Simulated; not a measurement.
# MgS (Fm-3m): how far a G0W0 gap depends on its settings, part 2 of 2

unnamed code, plane waves. Earlier steps stand in the parts before.

**4. From HSE06, 120 empty bands, 150 eV**

Contents of input.yaml:

```yaml
crystal:
  lattice:
    - [0.0, 2.6015177399, 2.6015177399]
    - [2.6015177399, 0.0, 2.6015177399]
    - [2.6015177399, 2.6015177399, 0.0]
  atoms:
    - { symbol: Mg, position: [0.0, 0.0, 0.0] }
    - { symbol: S, position: [0.5, 0.5, 0.5] }
kpoints:
  mp_grid: { grid: [4, 4, 4] }
hamiltonian:
  xc: hse06
scf:
  occupations: { method: fixed }
gw:
  n_empty_bands: 120
  ecut_chi: 150
  qp_bands: [v1, c1]
  qp_kpoints: band_edges
  screening: { model: contour_deformation }
```

Run with:

```bash
$ dft run input.yaml --threads 4 --pin off --max-ram 3686MiB --backend cpu --events-out ev --progress --plain --runs-dir out
```

Log:

```text
Warning: RAYON_NUM_THREADS=4 ignored (pool sized by the plan → 4); use --threads N
Engine: dft, aarch64-unknown-linux-gnu
Pseudopotentials: kind: paw
Pseudopotential: Mg, paw, valence charge 10, recommended cutoff 420 eV (normal), Mg.paw
Pseudopotential: S, paw, valence charge 6, recommended cutoff 420 eV (normal), S.paw
Functional definition: HSE06
  parameter a = 0.25
  parameter omega = 0.11/bohr
  exchange = pbe_x - a*pbe_x_sr(omega) + a*exact_x_sr(omega)
  correlation = pbe_c
davidson cushion auto → on  (no smearing: the cushion is to keep the highest requested band from converging to the state above it; pin scf.eigensolver.cushion to override)
Crystal: 2 atoms, lattice volume = 35.214 Å³
Basis set: ecut = 420 eV, 701 PW (Γ)
Bands: 12, of which v1, the nominal top of the filled ones, is band 8 counted from 1 (7 counted from 0)
Symmetry: 48 space group operations
Space group: Fm-3m (ITA 225), of the structure as read, at distance tolerance 3.3e-5 Å
k-points: 8 of 64
Non-local potential: Mg, projectors of the file, l = 0: 3, l = 1: 2, l = 2: 1
Non-local potential: S, projectors of the file, l = 0: 2, l = 1: 2, l = 2: 2
PAW form: soft (Blöchl's): semilocal exchange-correlation on the pseudo side does not see the compensation charge
PAW frozen core: Mg, regenerated for the run's functional, and the local potential with it (the file was generated under x = pbe(κ = 0.804, μ = 0.2195149727645171), c = pbe(β = 0.06672455060314922))
PAW frozen core: S, regenerated for the run's functional, and the local potential with it (the file was generated under x = pbe(κ = 0.804, μ = 0.2195149727645171), c = pbe(β = 0.06672455060314922))
PAW one-centre angular grid: Mg, 110 points (default); XC on 96 Gauss nodes
PAW one-centre angular grid: S, 110 points (default); XC on 64 Gauss nodes
Initial density: superposition of atomic densities (neutral atoms: chi_scale 0, normalization atom), corrected by the library's trained network
Initial wavefunctions: pseudopotential atomic-orbital guess
Functional: x = pbe(κ = 0.804, μ = 0.2195149727645171), c = pbe(β = 0.06672455060314922), warm-up for x = pbe(κ = 0.804, μ = 0.2195149727645171) + 0.25 (exact − pbe) at short range (hse, ω = 0.20786987370883472 Å⁻¹), c = pbe(β = 0.06672455060314922); HSE06 as pw.x's `hse` composes it (authors' and Libxc's form: `xc: wpbeh`)
SCF iter   1: F=—  HF=-2828.696163 eV  |F-HF|=—  |Δ(HF+E_count)|=         —  Δρ=4.92e-4  dr2=1.26e-4  ethr=1.77e-3  ⟨swp⟩=2.0  Hψ=729  notcnv=0
preconditioner: auto → none  [insulator: Δε(μ)=2.770 eV  Ē_g=11.727 eV  n_scr=8 (ndim 8)  ℏωp=17.7 eV  f_vac=0.000]
iter 2 solved again at ethr=5.29e-8 eV; its pass at ethr=7.86e-7 eV (dr2=8.47e-6 eV) is discarded
SCF iter   2: F=-2828.695997 eV  HF=-2828.695967 eV  |F-HF|=3.07e-5  |Δ(HF+E_count)|=   1.96e-4  Δρ=2.11e-4  dr2=8.46e-6  ethr=5.29e-8  ⟨swp⟩=2.2  Hψ=531  notcnv=0  defer=1
SCF 1 stopped early in 2 iterations: F = -2828.695997 eV  dr2 = 8.46e-6
Initial density: handed on by an earlier stage of this run
Initial wavefunctions: those handed on with the density
Functional: x = pbe(κ = 0.804, μ = 0.2195149727645171) + 0.25 (exact − pbe) at short range (hse, ω = 0.20786987370883472 Å⁻¹), c = pbe(β = 0.06672455060314922); HSE06 as pw.x's `hse` composes it (authors' and Libxc's form: `xc: wpbeh`)
Exchange kernel: α = 0.2500, screened, ω = 0.2079 Å⁻¹, Wigner–Seitz truncation, v(0) = 1012.2733 eV·Å³, q-mesh 4×4×4, nearest image of the exchange supercell L = 14.72 Å, pair-density grid 15×15×15, without the augmentation charges, whose exchange is taken in its separable form by FFT convolution over the k-point mesh (sized by the pseudopotential files, 24×24×24 at the most), smooth part of the exact exchange by density-matrix convolution
Frozen-core exchange: fock
SCF iter   1: F=—  HF=-2829.728376 eV  |F-HF|=—  |Δ(HF+E_count)|=         —  Δρ=4.15e-3  dr2=2.97e-3  ethr=5.29e-7  ⟨swp⟩=7.0  Hψ=505  notcnv=0
preconditioner: auto → none  [insulator: Δε(μ)=3.770 eV  Ē_g=13.352 eV  n_scr=8 (ndim 8)  ℏωp=17.7 eV  f_vac=0.000]
SCF iter   2: F=—  HF=-2829.726739 eV  |F-HF|=—  |Δ(HF+E_count)|=   1.64e-3  Δρ=1.58e-3  dr2=7.63e-4  ethr=5.29e-7  ⟨swp⟩=3.1  Hψ=321  notcnv=0
SCF iter   3: F=—  HF=-2829.726565 eV  |F-HF|=—  |Δ(HF+E_count)|=   1.74e-4  Δρ=2.00e-4  dr2=1.95e-4  ethr=5.29e-7  ⟨swp⟩=3.0  Hψ=320  notcnv=0
SCF iter   4: F=—  HF=-2829.728559 eV  |F-HF|=—  |Δ(HF+E_count)|=   1.99e-3  Δρ=3.34e-4  dr2=2.75e-5  ethr=5.38e-8  ⟨swp⟩=4.0  Hψ=406  notcnv=0
SCF iter   5: F=-2829.728547 eV  HF=-2829.728547 eV  |F-HF|=1.77e-7  |Δ(HF+E_count)|=   1.18e-5  Δρ=4.12e-5  dr2=2.05e-6  ethr=5.38e-8  ⟨swp⟩=3.0  Hψ=310  notcnv=0
SCF 2 stopped early in 5 iterations: F = -2829.728547 eV  dr2 = 2.05e-6
hybrid outer 1: dexx = +2.159e-3 eV, tail = 2.51e-5 eV
Exchange kernel: α = 0.2500, screened, ω = 0.2079 Å⁻¹, Wigner–Seitz truncation, v(0) = 1012.2733 eV·Å³, q-mesh 4×4×4, nearest image of the exchange supercell L = 14.72 Å, pair-density grid 15×15×15, without the augmentation charges, whose exchange is taken in its separable form by FFT convolution over the k-point mesh (sized by the pseudopotential files, 24×24×24 at the most), smooth part of the exact exchange by density-matrix convolution
Frozen-core exchange: fock
SCF iter   1: F=—  HF=-2829.728514 eV  |F-HF|=—  |Δ(HF+E_count)|=         —  Δρ=3.14e-5  dr2=8.19e-7  ethr=7.83e-7  ⟨swp⟩=2.0  Hψ=224  notcnv=0
preconditioner: auto → none  [insulator: Δε(μ)=3.801 eV  Ē_g=13.363 eV  n_scr=8 (ndim 8)  ℏωp=17.7 eV  f_vac=0.000]
iter 2 solved again at ethr=4.03e-11 eV; its pass at ethr=4.05e-9 eV (dr2=6.45e-9 eV) is discarded
SCF iter   2: F=-2829.728514 eV  HF=-2829.728514 eV  |F-HF|=3.51e-9  |Δ(HF+E_count)|=   1.57e-7  Δρ=5.87e-6  dr2=3.29e-8  ethr=4.03e-11  ⟨swp⟩=3.1  Hψ=573  notcnv=0
SCF 3 converged in 2 iterations: F = -2829.728514 eV  dr2 = 3.29e-8
hybrid outer 2: dexx = +2.101e-7 eV, tail = 7.66e-8 eV, Δε = 1.79e-3 eV (about 1.93e-4 eV left of the loop's levels)
NSCF: frozen V_eff on 8 k-points
Exchange-term sweep: 0 of 8 (spin, k) points
Exchange-term sweep: 1 of 8 (spin, k) points
Exchange-term sweep: 2 of 8 (spin, k) points
Exchange-term sweep: 3 of 8 (spin, k) points
Exchange-term sweep: 4 of 8 (spin, k) points
Exchange-term sweep: 5 of 8 (spin, k) points
Exchange-term sweep: 6 of 8 (spin, k) points
Exchange-term sweep: 7 of 8 (spin, k) points
Exchange-term sweep: 8 of 8 (spin, k) points
G₀W₀ screening: q 1/8
G₀W₀ screening: q 2/8 (q-point 5)
G₀W₀ screening: q 3/8 (q-point 6)
G₀W₀ screening: q 4/8 (q-point 2)
G₀W₀ screening: q 5/8 (q-point 4)
G₀W₀ screening: q 6/8 (q-point 8)
G₀W₀ screening: q 7/8 (q-point 3)
G₀W₀ screening: q 8/8 (q-point 7)
G₀W₀ self-energy: k 1/5
G₀W₀ self-energy: k 2/5
G₀W₀ self-energy: k 3/5
G₀W₀ self-energy: k 4/5
G₀W₀ self-energy: k 5/5
NSCF: frozen V_eff on 1 k-points
hybrid SCF converged: 2 outer / 7 inner (+2 warm-up), last move |dexx| = 2.10e-7 eV, tail = 7.66e-8 eV
Stability not checked: this state was not tested for a lower state beside it, because the functional holds exact exchange (a hybrid, or Hartree-Fock), whose exchange loop this test does not read (fock_operator; see scf.lower_state_search)
Free energy (F): -2829.728514 eV
Frozen-core exchange: fock
Harris-Foulkes:  -2829.728514 eV  (|F-HF|=3.51e-9)
Internal energy: -2829.728514 eV  (E = F + TS)
E sigma→0 (E₀):  -2829.728514 eV
Fermi energy:    5.744319 eV
--- Per-component energies (eV) ---
  E_band       = -374.005976
  E_kinetic    = 185.404184
  E_local      = -1665.771468  (includes V_loc(G=0)·N_el)
  E_nonlocal   = 122.605248
  E_hartree    = 593.431866
  E_xc         = -103.132732
  E_vxc        = -102.405547  (∫ρ·V_xc dr)
  E_exx        = -63.002160  (= α·E_x^exact, valence–valence)
  E_paw        = -855.342138  (= ΣΔE_a)
  E_vpaw       = 25.299127  (= ΣTr[D̂ρ^β])
  E_aug_tail   = -0.000002  (compensation charges beyond the density's cutoff)
  E_ewald      = -1043.793083
  E_core_change = -0.128230  (= ΣΔE_core)
  E_smearing   = -0.000000  (= −TS)
  E_closure    = -0.000000  (closes the sum)
  Σ components = -2829.728514   (vs F -2829.728514, Δ=-4.55e-13)
--- Band table (eV; the first three rows and the last of 8) ---
  k-point 0: bands = ["-73.9276", "-38.8243", "-38.8243", "-38.8243", "-8.2070", "5.7443", "5.7443", "5.7443", "10.5841", "14.8291"]
  k-point 1: bands = ["-73.9274", "-38.8280", "-38.8247", "-38.8247", "-7.5891", "2.7297", "5.3941", "5.3941", "11.7939", "14.7507"]
  k-point 2: bands = ["-73.9272", "-38.8317", "-38.8251", "-38.8251", "-6.7643", "0.4825", "5.0970", "5.0970", "11.3136", "13.8088"]
  k-point 7: bands = ["-73.9270", "-38.8292", "-38.8292", "-38.8270", "-6.3092", "2.2311", "2.2311", "3.2375", "12.1373", "14.8670"]
  guard bands above this table: 2 of the run's 12 bands. The solve was not asked for them (output.publish_guard_bands: true or output.eigenvalues: true publishes all)
--- G₀W₀: contour deformation, 6 samples at zero and on the imaginary axis and 1 off it, 64 q-points, 120 empty bands' worth ---
  eigenvalues of the whole cell's RPA ε∞ on this k-mesh (on a slab, of 1 + 4πα/V) = 4.8856, 4.8856, 4.8856; static W/v taken at q = 0 is 0.204684
  bands read: the sum over 128 bands ends inside a degenerate multiplet in 2 slots, whose members it reads at an even weight; the widest, k=0: bands 127 to 129 (counted from 1) at 2/3 each
  gw.qp_kpoints: band_edges: 5 of 8 stored k-points solved, in 1 pass; an edge of the gap read off the rows below is read off those points alone
    valence top: of the k-points left out ik 5 came nearest to being solved in a further pass, in band 8 (counted from 1, as in the quasiparticle table): it holds the edge there only if its correction is more favourable than any solved in that band by at least 0.684 eV; those differ by 0.040 eV
    conduction bottom: of the k-points left out ik 3 came nearest to being solved in a further pass, in band 9 (counted from 1, as in the quasiparticle table): it holds the edge there only if its correction is more favourable than any solved in that band by at least 2.262 eV; those differ by 0.084 eV
    ik  band        ε_KS         Σx   Σc(E_QP)       V_xc       Z   E_QP_lin       E_QP  E_QP is
     0     8      5.7443   -18.4965     1.8567   -16.1228  0.7988     5.2252     5.2274  root
     0     9     10.5841    -8.1000    -4.0826   -12.4445  0.8236    10.8465    10.8460  root
     1     8      5.3941   -18.2293     1.9181   -15.7819  0.7977     4.8626     4.8649  root
     1     9     11.7939    -6.5252    -4.0766   -10.8445  0.8240    12.0371    12.0366  root
     2     8      5.0970   -18.0808     1.9898   -15.5508  0.7963     4.5542     4.5567  root
     2     9     11.3136    -5.9304    -3.9274   -10.0913  0.8281    11.5475    11.5471  root
     4     8      4.4309   -17.8169     2.1231   -15.1446  0.7936     3.8788     3.8816  root
     4     9     11.2174    -5.9673    -3.9436   -10.2034  0.8271    11.5104    11.5098  root
     6     8      3.9030   -17.7451     2.2597   -14.9288  0.7905     3.3434     3.3464  root
     6     9      9.5449    -6.5431    -3.7333   -10.5937  0.8305     9.8627     9.8620  root
```

Run time: 24 s. Hardware: 4 threads of Arm Neoverse N1, shared host; peak memory 0.48 GiB.

With 120 empty bands and 150 eV for the screening, the 4×4×4 mesh shows 3.80 eV for HSE06 and 4.63 eV for the quasiparticles (+0.83 eV). The renormalisation factors Z of the two edge bands lie between 0.79 and 0.83.

**5. Results**

This closing draws on all 2 parts.

| start | potentials | frequencies | empty bands | cutoff (eV) | mesh | Kohn-Sham gap (eV) | G0W0 gap (eV) |
| --- | --- | --- | --- | --- | --- | --- | --- |
| PBE | PAW | pole | 60 | 80 | 4×4×4 | 2.77 | 3.98 |
| HSE06 | PAW | full | 60 | 80 | 4×4×4 | 3.80 | 4.48 |
| HSE06 | PAW | full | 120 | 150 | 4×4×4 | 3.80 | 4.63 |

Gaps are those on each run's own mesh.

Over the runs in the table the G0W0 gap on the mesh spans 3.98 to 4.63 eV, and the shift from the starting levels +0.68 to +1.21 eV; where more than one setting differs between two runs, no single one explains their difference. No extrapolation in bands, cutoff or mesh was made for G0W0.
